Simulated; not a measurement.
# CH₃BN₂O: single points with varied inputs

Aim: run CH₃BN₂O under a spread of inputs, and see what each costs and gives.

Computed with an electronic-structure code, Gaussian basis. Level: the settings change from run to run.

**1. The geometry**

The geometry comes from an earlier relaxation with PBE0-D4 in a triple-zeta def2 set; it is a stationary point, not always the lowest conformer.

SMILES `N=C1OB1N`, 8 atoms, charge 0, spin multiplicity 1.

Atoms are counted from 1 here; the program's logs count them from 0.

Bond lengths: N1–C2 1.243 Å, N1–H6 1.016 Å, C2–O3 1.417 Å, C2–B4 1.488 Å, O3–B4 1.378 Å, B4–N5 1.376 Å, N5–H7 1.006 Å, N5–H8 1.004 Å. Angles: C2–N1–H6 110.3°, N1–C2–O3 127.7°, N1–C2–B4 175.7°, O3–C2–B4 56.6°, C2–O3–B4 64.3°, C2–B4–O3 59.1°, C2–B4–N5 162.6°, O3–B4–N5 138.2°, B4–N5–H7 122.4°, B4–N5–H8 122.8°, H7–N5–H8 114.8°.

**2. r2SCAN/def2-mTZVPP**

Set apart from the defaults: rVV10 dispersion.

File in.yaml:

```yaml
crystal:
  periodic: [false, false, false]
  atoms:
    - {symbol: N, position_ang: [0.591365, 1.047535, 2.023757]}
    - {symbol: C, position_ang: [0.304690, 0.366702, 1.023764]}
    - {symbol: O, position_ang: [0.264893, -1.046097, 0.919191]}
    - {symbol: B, position_ang: [-0.053465, -0.353078, -0.228715]}
    - {symbol: N, position_ang: [-0.421009, -0.628938, -1.525829]}
    - {symbol: H, position_ang: [0.536557, 2.038231, 1.803323]}
    - {symbol: H, position_ang: [-0.524320, -1.569581, -1.868032]}
    - {symbol: H, position_ang: [-0.606612, 0.088028, -2.203259]}
basis:
  gaussian: {orbitals: def2-mTZVPP}
hamiltonian: {xc: {name: r2SCAN}, dispersion: rvv10}
output: {forces: true}
```

Started as:

```console
$ dft run in.yaml --threads 2 --pin off --events-out ev --progress --plain --max-ram 4352MiB
```

The log of the run:

```text
Functional definition: r2SCAN+rVV10
  name "r2SCAN+rVV10"
  cite "Furness, Kaplan, Ning, Perdew & Sun, J. Phys. Chem. Lett. 11, 8208 (2020) doi:10.1021/acs.jpclett.0c02405"
  cite "Furness, Kaplan, Ning, Perdew & Sun, J. Phys. Chem. Lett. 11, 9248 (2020) doi:10.1021/acs.jpclett.0c03077"
  cite "Vydrov & Van Voorhis, J. Chem. Phys. 133, 244103 (2010) doi:10.1063/1.3521275"
  cite "Sabatini, Gorni & de Gironcoli, Phys. Rev. B 87, 041108(R) (2013) doi:10.1103/PhysRevB.87.041108"
  cite "Ning et al., Phys. Rev. B 106, 075422 (2022) doi:10.1103/PhysRevB.106.075422"
  parent "r2scan"
  parameter k0 = 0.174
  parameter k1 = 0.065
  parameter a1 = 4.9479
  exchange = r2scan_x(k0 = k0, k1 = k1, a1 = a1)
  correlation = r2scan_c + rvv10(11.95, 0.0093)
991 factors; their error is unknown
mean field evaluation 1: about -6776.1163 eV, gradient 7.7e1 eV
mean field evaluation 2: about -6763.7571 eV, gradient 1.1e2 eV
mean field evaluation 4: about -6786.8506 eV, gradient 8.4e0 eV
mean field evaluation 8: about -6787.0029 eV, gradient 1.4e-1 eV
mean field evaluation 16: about -6786.9897 eV, gradient 2.3e-4 eV
mean field -6786.98969204 eV, -249.4172707955 hartree, gradient 2.1e-5 eV, S^2 0.000000; 0 other end points of the search recorded, 0 dependent functions left out
the calculation of the forces begins
reference -6786.98970108 eV, -249.4172711279 hartree; 18, 18 occupied and 107, 107 virtual orbitals, 991 factors
Total energy: -6786.98970108 eV, -249.4172711279 hartree
Atom 0 at     0.591365     1.047535     2.023757 Å, force     0.117882     0.063658     0.416025 eV/Å
Atom 1 at     0.304690     0.366702     1.023764 Å, force    -0.123085     0.396478    -0.447021 eV/Å
Atom 2 at     0.264893    -1.046097     0.919191 Å, force     0.050940    -0.715915     0.199708 eV/Å
Atom 3 at    -0.053465    -0.353078    -0.228715 Å, force    -0.002434     0.249793    -0.015078 eV/Å
Atom 4 at    -0.421009    -0.628938    -1.525829 Å, force     0.004678    -0.027625     0.017060 eV/Å
Atom 5 at     0.536557     2.038231     1.803323 Å, force    -0.008957     0.081023    -0.033464 eV/Å
Atom 6 at    -0.524320    -1.569581    -1.868032 Å, force    -0.017745    -0.104687    -0.060262 eV/Å
Atom 7 at    -0.606612     0.088028    -2.203259 Å, force    -0.021279     0.057275    -0.076968 eV/Å
Dipole moment:    -0.272597     0.112123    -0.970500 e Å
```

Run time: 5.5 s. Hardware: 2 threads of Arm Neoverse V1, shared host.

Largest force 0.745 eV/Å, dipole 4.87 D.

**3. B3LYP5/def2-SVPD**

This run has a grid of angular degree 47, relativity set to scalar.

Edit in.yaml of step 2 so:

```diff
@@ -12,4 +12,4 @@
 basis:
-  gaussian: {orbitals: def2-mTZVPP}
-hamiltonian: {xc: {name: r2SCAN}, dispersion: rvv10}
+  gaussian: {orbitals: def2-SVPD, final_grid: {core_spheres: 20, valence_spheres: 16, degree: 47}}
+hamiltonian: {xc: {name: B3LYP5}, pseudopotentials: {relativity: scalar}}
 output: {forces: true}
```

Same command.

The log of the run:

```text
Functional definition: B3LYP5
  name "B3LYP5"
  cite "Stephens, Devlin, Chabalowski & Frisch, J. Phys. Chem. 98, 11623 (1994) doi:10.1021/j100096a001"
  cite "Becke, Phys. Rev. A 38, 3098 (1988) doi:10.1103/PhysRevA.38.3098"
  cite "Lee, Yang & Parr, Phys. Rev. B 37, 785 (1988) doi:10.1103/PhysRevB.37.785"
  cite "Vosko, Wilk & Nusair, Can. J. Phys. 58, 1200 (1980) doi:10.1139/p80-159"
  parameter a0 = 0.2
  parameter ax = 0.72
  parameter ac = 0.81
  exchange = (1 - a0 - ax)*slater_x + ax*b88_x + a0*exact_x
  correlation = (1 - ac)*vwn5_c + ac*lyp_c
1055 factors; their error is unknown
mean field evaluation 1: about -6775.4969 eV, gradient 7.0e1 eV
mean field evaluation 2: about -6764.1047 eV, gradient 1.0e2 eV
mean field evaluation 4: about -6784.9303 eV, gradient 5.1e0 eV
mean field evaluation 8: about -6784.9861 eV, gradient 1.7e-1 eV
mean field evaluation 16: about -6784.9678 eV, gradient 7.9e-5 eV
mean field -6784.96784798 eV, -249.3429693968 hartree, gradient 1.1e-5 eV, S^2 0.000000; 0 other end points of the search recorded, 0 dependent functions left out
the calculation of the forces begins
reference -6784.96809253 eV, -249.3429783838 hartree; 18, 18 occupied and 109, 109 virtual orbitals, 1055 factors
Total energy: -6784.96809253 eV, -249.3429783838 hartree
Relativity: scalar
Atom 0 at     0.591365     1.047535     2.023757 Å, force     0.114770     0.258698     0.399876 eV/Å
Atom 1 at     0.304690     0.366702     1.023764 Å, force    -0.030022     0.017795    -0.106846 eV/Å
Atom 2 at     0.264893    -1.046097     0.919191 Å, force     0.013691    -0.429413     0.060034 eV/Å
Atom 3 at    -0.053465    -0.353078    -0.228715 Å, force    -0.042235    -0.039581    -0.148791 eV/Å
Atom 4 at    -0.421009    -0.628938    -1.525829 Å, force     0.016778     0.028550     0.058449 eV/Å
Atom 5 at     0.536557     2.038231     1.803323 Å, force     0.018770     0.235987     0.060942 eV/Å
Atom 6 at    -0.524320    -1.569581    -1.868032 Å, force    -0.032500    -0.264502    -0.108442 eV/Å
Atom 7 at    -0.606612     0.088028    -2.203259 Å, force    -0.059251     0.192464    -0.215222 eV/Å
Dipole moment:    -0.276523     0.133596    -0.985002 e Å
```

Wall time 4.8 s (2 threads of Arm Neoverse V1, shared host); peak memory 0.25 GiB.

Largest force 0.490 eV/Å, dipole 4.96 D.

**4. RPBE/cc-pVTZ-DK**

Set apart from the defaults: unrestricted orbitals, atoms shaken by 0.08 Å.

File in.yaml:

```yaml
crystal:
  periodic: [false, false, false]
  atoms:
    - {symbol: N, position_ang: [0.594298, 0.920124, 1.979509]}
    - {symbol: C, position_ang: [0.525857, 0.363613, 1.053841]}
    - {symbol: O, position_ang: [0.295136, -1.019508, 0.854940]}
    - {symbol: B, position_ang: [0.009731, -0.509246, -0.171001]}
    - {symbol: N, position_ang: [-0.446903, -0.701836, -1.489049]}
    - {symbol: H, position_ang: [0.551748, 2.025723, 1.929663]}
    - {symbol: H, position_ang: [-0.422900, -1.638153, -1.936667]}
    - {symbol: H, position_ang: [-0.529798, 0.122649, -2.091316]}
basis:
  gaussian: {orbitals: cc-pVTZ-DK}
magnetization: {spin_polarized: true, initial_magnetization: 0}
hamiltonian: {xc: {name: RPBE}}
```

Same command.

The log of the run:

```text
Functional definition: RPBE
  name "RPBE"
  cite "Hammer, Hansen & Nørskov, Phys. Rev. B 59, 7413 (1999) doi:10.1103/PhysRevB.59.7413"
  cite "Perdew, Burke & Ernzerhof, Phys. Rev. Lett. 77, 3865 (1996) doi:10.1103/PhysRevLett.77.3865"
  parameter kappa = 0.804
  parameter beta = 0.06672455060314922
  exchange = rpbe_x(kappa = kappa, mu = beta*pi^2/3)
  correlation = pbe_c(beta = beta)
1081 factors; their error is unknown
mean field evaluation 1: about -6777.2012 eV, gradient 6.6e1 eV
mean field evaluation 2: about -6746.5824 eV, gradient 1.0e2 eV
mean field evaluation 4: about -6792.5391 eV, gradient 9.9e0 eV
mean field evaluation 8: about -6792.8883 eV, gradient 1.0e-1 eV
mean field evaluation 16: about -6792.8639 eV, gradient 3.4e-4 eV
mean field -6792.86393235 eV, -249.6331451455 hartree, gradient 3.6e-5 eV, S^2 0.000000; 0 other end points of the search recorded, 0 dependent functions left out
reference -6792.86396689 eV, -249.6331464148 hartree; 18, 18 occupied and 174, 174 virtual orbitals, 1081 factors
Total energy: -6792.86396689 eV, -249.6331464148 hartree
Relativity: scalar
```

Run time: 3.7 s. Hardware: 2 threads of Arm Neoverse V1, shared host.

⟨S²⟩ 0.000.

**5. PBE0/6-31++G****

Set apart from the defaults: unrestricted orbitals.

File in.yaml:

```yaml
crystal:
  periodic: [false, false, false]
  atoms:
    - {symbol: N, position_ang: [0.591365, 1.047535, 2.023757]}
    - {symbol: C, position_ang: [0.304690, 0.366702, 1.023764]}
    - {symbol: O, position_ang: [0.264893, -1.046097, 0.919191]}
    - {symbol: B, position_ang: [-0.053465, -0.353078, -0.228715]}
    - {symbol: N, position_ang: [-0.421009, -0.628938, -1.525829]}
    - {symbol: H, position_ang: [0.536557, 2.038231, 1.803323]}
    - {symbol: H, position_ang: [-0.524320, -1.569581, -1.868032]}
    - {symbol: H, position_ang: [-0.606612, 0.088028, -2.203259]}
basis:
  gaussian: {orbitals: "6-31++G**"}
magnetization: {spin_polarized: true, initial_magnetization: 0}
hamiltonian: {xc: {name: PBE0}}
output: {forces: true}
```

Same command.

The log of the run:

```text
Functional definition: PBE0
  name "PBE0"
  cite "Adamo & Barone, J. Chem. Phys. 110, 6158 (1999) doi:10.1063/1.478522"
  cite "Perdew, Burke & Ernzerhof, Phys. Rev. Lett. 77, 3865 (1996) doi:10.1103/PhysRevLett.77.3865"
  parent pbe
  parameter a = 0.25
  parameter kappa = 0.804
  parameter beta = 0.06672455060314922
  exchange = (1 - a)*pbe_x(kappa = kappa, mu = beta*pi^2/3) + a*exact_x
  correlation = pbe_c(beta = beta)
1018 factors; integrals over basis functions are off by at most 1.1e-3 eV
mean field evaluation 1: about -6771.9076 eV, gradient 5.1e1 eV
mean field evaluation 2: about -6764.8991 eV, gradient 6.5e1 eV
mean field evaluation 4: about -6782.0222 eV, gradient 3.9e0 eV
mean field evaluation 8: about -6782.3328 eV, gradient 8.2e-1 eV
mean field evaluation 16: about -6782.3355 eV, gradient 5.8e-5 eV
mean field -6782.33546640 eV, -249.2462311582 hartree, gradient 1.6e-5 eV, S^2 0.000000; 0 other end points of the search recorded, 0 dependent functions left out
the calculation of the forces begins
reference -6782.33552338 eV, -249.2462332520 hartree; 18, 18 occupied and 95, 95 virtual orbitals, 1018 factors
Total energy: -6782.33552338 eV, -249.2462332520 hartree
Atom 0 at     0.591365     1.047535     2.023757 Å, force     0.139446     0.263923     0.487326 eV/Å
Atom 1 at     0.304690     0.366702     1.023764 Å, force    -0.094585    -0.151489    -0.331599 eV/Å
Atom 2 at     0.264893    -1.046097     0.919191 Å, force     0.028325    -0.180695     0.105528 eV/Å
Atom 3 at    -0.053465    -0.353078    -0.228715 Å, force    -0.019158     0.016792    -0.068369 eV/Å
Atom 4 at    -0.421009    -0.628938    -1.525829 Å, force    -0.019890     0.007501    -0.071105 eV/Å
Atom 5 at     0.536557     2.038231     1.803323 Å, force    -0.002771     0.074124    -0.011310 eV/Å
Atom 6 at    -0.524320    -1.569581    -1.868032 Å, force    -0.008894    -0.105655    -0.028810 eV/Å
Atom 7 at    -0.606612     0.088028    -2.203259 Å, force    -0.022473     0.075500    -0.081661 eV/Å
Dipole moment:    -0.286148     0.167339    -1.020051 e Å
```

Wall time 3.7 s (2 threads of Arm Neoverse V1, shared host); peak memory 0.27 GiB.

Largest force 0.571 eV/Å, dipole 5.15 D, ⟨S²⟩ 0.000.

**6. revPBE0/def2-mTZVP**

Options: charge +1, multiplicity 2, coordinates scaled by 1.25.

File in.yaml:

```yaml
crystal:
  periodic: [false, false, false]
  atoms:
    - {symbol: N, position_ang: [0.739206, 1.309419, 2.529696]}
    - {symbol: C, position_ang: [0.380862, 0.458377, 1.279704]}
    - {symbol: O, position_ang: [0.331116, -1.307621, 1.148989]}
    - {symbol: B, position_ang: [-0.066832, -0.441348, -0.285893]}
    - {symbol: N, position_ang: [-0.526262, -0.786173, -1.907286]}
    - {symbol: H, position_ang: [0.670697, 2.547788, 2.254154]}
    - {symbol: H, position_ang: [-0.655400, -1.961976, -2.335040]}
    - {symbol: H, position_ang: [-0.758265, 0.110035, -2.754073]}
basis:
  gaussian: {orbitals: def2-mTZVP}
total_charge: 1
magnetization: {spin_polarized: true, initial_magnetization: 1}
hamiltonian: {xc: {name: revPBE0}}
output: {forces: true}
```

Launched as before.

The log of the run:

```text
Functional definition: revPBE0
  name "revPBE0"
  cite "Zhang & Yang, Phys. Rev. Lett. 80, 890 (1998) doi:10.1103/PhysRevLett.80.890"
  cite "Adamo & Barone, J. Chem. Phys. 110, 6158 (1999) doi:10.1063/1.478522"
  cite "Perdew, Burke & Ernzerhof, Phys. Rev. Lett. 77, 3865 (1996) doi:10.1103/PhysRevLett.77.3865"
  parameter a = 0.25
  parameter kappa = 1.245
  parameter beta = 0.06672455060314922
  exchange = (1 - a)*pbe_x(kappa = kappa, mu = beta*pi^2/3) + a*exact_x
  correlation = pbe_c(beta = beta)
918 factors; their error is unknown
mean field evaluation 1: about -6750.6955 eV, gradient 6.6e1 eV
mean field evaluation 2: about -6562.5050 eV, gradient 1.7e2 eV
mean field evaluation 4: about -6758.8377 eV, gradient 4.6e1 eV
mean field evaluation 8: about -6769.1011 eV, gradient 7.2e0 eV
mean field evaluation 16: about -6769.5295 eV, gradient 2.2e-1 eV
mean field evaluation 32: about -6769.5308 eV, gradient 4.4e-5 eV
mean field -6769.53079772 eV, -248.7756682634 hartree, gradient 6.6e-7 eV, S^2 0.965277; 4 other end points of the search recorded, 0 dependent functions left out
the calculation of the forces begins
reference -6769.53083532 eV, -248.7756696451 hartree; 18, 17 occupied and 91, 92 virtual orbitals, 918 factors
Total energy: -6769.53083532 eV, -248.7756696451 hartree
Atom 0 at     0.739206     1.309419     2.529696 Å, force    -1.585936    -0.577170    -5.614001 eV/Å
Atom 1 at     0.380862     0.458377     1.279704 Å, force     0.156521    -0.745234     0.575717 eV/Å
Atom 2 at     0.331116    -1.307621     1.148989 Å, force    -0.621949     5.695017    -2.356121 eV/Å
Atom 3 at    -0.066832    -0.441348    -0.285893 Å, force    -0.073255    -1.276977    -0.225157 eV/Å
Atom 4 at    -0.526262    -0.786173    -1.907286 Å, force     0.441078     0.346075     1.555216 eV/Å
Atom 5 at     0.670697     2.547788     2.254154 Å, force     0.046566    -4.654761     0.285742 eV/Å
Atom 6 at    -0.655400    -1.961976    -2.335040 Å, force     0.602014     4.944471     2.008188 eV/Å
Atom 7 at    -0.758265     0.110035    -2.754073 Å, force     1.034960    -3.731422     3.770417 eV/Å
Dipole moment:    -0.233405     0.467622    -0.840696 e Å
```

Run time: 12 s. Hardware: 2 threads of Arm Neoverse V1, shared host; peak memory 0.32 GiB.

Largest force 6.194 eV/Å, ⟨S²⟩ 0.965. The spin excess of 0.22 shows a contaminated determinant.

**7. B97M-V/def2-SVP**

File in.yaml:

```yaml
crystal:
  periodic: [false, false, false]
  atoms:
    - {symbol: N, position_ang: [0.591365, 1.047535, 2.023757]}
    - {symbol: C, position_ang: [0.304690, 0.366702, 1.023764]}
    - {symbol: O, position_ang: [0.264893, -1.046097, 0.919191]}
    - {symbol: B, position_ang: [-0.053465, -0.353078, -0.228715]}
    - {symbol: N, position_ang: [-0.421009, -0.628938, -1.525829]}
    - {symbol: H, position_ang: [0.536557, 2.038231, 1.803323]}
    - {symbol: H, position_ang: [-0.524320, -1.569581, -1.868032]}
    - {symbol: H, position_ang: [-0.606612, 0.088028, -2.203259]}
basis:
  gaussian: {orbitals: def2-SVP}
hamiltonian: {xc: {name: B97M-V}}
output: {forces: true}
```

Launched as before.

The log of the run:

```text
Functional definition: B97M-V
  name "B97M-V"
  cite "Mardirossian & Head-Gordon, J. Chem. Phys. 142, 074111 (2015) doi:10.1063/1.4907719"
  cite "Becke, J. Chem. Phys. 107, 8554 (1997) doi:10.1063/1.475007"
  cite "Vydrov & Van Voorhis, J. Chem. Phys. 133, 244103 (2010) doi:10.1063/1.3521275"
  # Of w^i u^j: cxij and so on, Table III.
  parameter cx00 = 1.000
  parameter cx01 = 1.308
  parameter cx02 = 1.901
  parameter cx10 = 0.416
  parameter cx11 = 3.070
  parameter css00 = 1.000
  parameter css02 = -1.855
  parameter css10 = -5.668
  parameter css32 = -20.497
  parameter css42 = -20.364
  parameter cos00 = 1.000
  parameter cos01 = 1.573
  parameter cos03 = -6.298
  parameter cos10 = 2.535
  parameter cos32 = -6.427
  parameter b = 6.0
  parameter c = 0.01
  gx(w, u) = cx00 + cx01*u + cx02*u^2 + (cx10 + cx11*u)*w
  gss(w, u) = css00 + css02*u^2 + css10*w + (css32*w^3 + css42*w^4)*u^2
  gos(w, u) = cos00 + cos01*u + cos03*u^3 + cos10*w + cos32*w^3*u^2
  exchange = spin_sum(e_x_unif_s*gx(b97_w, b97_u_x))
  correlation = spin_sum(e_c_pw_mod_same_spin*gss(b97_w, b97_u_same))
      + integral(e_c_pw_mod_opposite_spin*gos(b97_w_opposite, b97_u_opposite)) + vv10(b, c)
973 factors; their error is unknown
mean field evaluation 1: about -6775.1015 eV, gradient 6.5e1 eV
mean field evaluation 2: about -6765.5717 eV, gradient 9.1e1 eV
mean field evaluation 4: about -6783.4659 eV, gradient 7.5e0 eV
mean field evaluation 8: about -6783.5846 eV, gradient 2.4e-1 eV
mean field evaluation 16: about -6783.5366 eV, gradient 7.9e-5 eV
mean field -6783.53659960 eV, -249.2903719890 hartree, gradient 1.1e-5 eV, S^2 0.000000; 0 other end points of the search recorded, 0 dependent functions left out
the calculation of the forces begins
reference -6783.53664219 eV, -249.2903735541 hartree; 18, 18 occupied and 67, 67 virtual orbitals, 973 factors
Total energy: -6783.53664219 eV, -249.2903735541 hartree
Atom 0 at     0.591365     1.047535     2.023757 Å, force     0.141465     0.066083     0.499646 eV/Å
Atom 1 at     0.304690     0.366702     1.023764 Å, force    -0.118045     0.004094    -0.418932 eV/Å
Atom 2 at     0.264893    -1.046097     0.919191 Å, force    -0.003106    -0.110513    -0.007812 eV/Å
Atom 3 at    -0.053465    -0.353078    -0.228715 Å, force     0.027221     0.020567     0.096098 eV/Å
Atom 4 at    -0.421009    -0.628938    -1.525829 Å, force     0.021400     0.008186     0.075483 eV/Å
Atom 5 at     0.536557     2.038231     1.803323 Å, force    -0.023325     0.063292    -0.083986 eV/Å
Atom 6 at    -0.524320    -1.569581    -1.868032 Å, force    -0.018874    -0.085342    -0.064777 eV/Å
Atom 7 at    -0.606612     0.088028    -2.203259 Å, force    -0.026736     0.033633    -0.095721 eV/Å
Dipole moment:    -0.271632     0.134409    -0.967656 e Å
```

Run time: 5 s. Hardware: 2 threads of Arm Neoverse V1, shared host.

Largest force 0.523 eV/Å, dipole 4.87 D.

**8. LC-wPBE/def2-TZVPD**

This run has high accuracy.

Edit in.yaml of step 7 so:

```diff
@@ -12,4 +12,5 @@
 basis:
-  gaussian: {orbitals: def2-SVP}
-hamiltonian: {xc: {name: B97M-V}}
+  gaussian: {orbitals: def2-TZVPD}
+hamiltonian: {xc: {name: LC-wPBE}}
+accuracy: high
 output: {forces: true}
```

Same command.

The log of the run:

```text
Functional definition: LC-wPBE
  name "LC-wPBE"
  cite "Vydrov & Scuseria, J. Chem. Phys. 125, 234109 (2006) doi:10.1063/1.2409292"
  cite "Heyd & Scuseria, J. Chem. Phys. 120, 7274 (2004) doi:10.1063/1.1668634"
  cite "Ernzerhof & Perdew, J. Chem. Phys. 109, 3313 (1998) doi:10.1063/1.476928"
  cite "Perdew, Burke & Ernzerhof, Phys. Rev. Lett. 77, 3865 (1996) doi:10.1103/PhysRevLett.77.3865"
  parent pbe
  parameter omega = 0.4/bohr
  exchange = pbe_x_sr(omega) + exact_x_lr(omega)
  correlation = pbe_c
3457 factors; integrals over basis functions are off by at most 3.7e-9 eV
774 factors; integrals over basis functions are off by at most 2.6e-9 eV
mean field evaluation 1: about -6780.7667 eV, gradient 6.4e1 eV
mean field evaluation 2: about -6781.6882 eV, gradient 6.2e1 eV
mean field evaluation 4: about -6787.8641 eV, gradient 3.1e0 eV
mean field evaluation 8: about -6787.8845 eV, gradient 1.7e-1 eV
mean field evaluation 16: about -6787.8846 eV, gradient 3.9e-5 eV
mean field -6787.88461514 eV, -249.4501586130 hartree, gradient 8.7e-8 eV, S^2 0.000000; 0 other end points of the search recorded, 0 dependent functions left out
the calculation of the forces begins
reference -6787.88461514 eV, -249.4501586130 hartree; 18, 18 occupied and 197, 197 virtual orbitals, 3457 factors
Total energy: -6787.88461514 eV, -249.4501586130 hartree
Atom 0 at     0.591365     1.047535     2.023757 Å, force    -0.083971    -0.068152    -0.297205 eV/Å
Atom 1 at     0.304690     0.366702     1.023764 Å, force     0.064893    -0.121801     0.233795 eV/Å
Atom 2 at     0.264893    -1.046097     0.919191 Å, force    -0.021195     0.284758    -0.082315 eV/Å
Atom 3 at    -0.053465    -0.353078    -0.228715 Å, force     0.039668    -0.085595     0.143139 eV/Å
Atom 4 at    -0.421009    -0.628938    -1.525829 Å, force    -0.013042     0.011093    -0.046949 eV/Å
Atom 5 at     0.536557     2.038231     1.803323 Å, force     0.008288    -0.046460     0.031113 eV/Å
Atom 6 at    -0.524320    -1.569581    -1.868032 Å, force     0.007316     0.003808     0.025876 eV/Å
Atom 7 at    -0.606612     0.088028    -2.203259 Å, force    -0.001957     0.022348    -0.007453 eV/Å
Dipole moment:    -0.280765     0.130932    -0.999994 e Å
```

Run time: 22 s. Hardware: 2 threads of Arm Neoverse V1, shared host; peak memory 1.3 GiB.

Largest force 0.316 eV/Å, dipole 5.03 D.

(Part 1 of 2 ends here.)
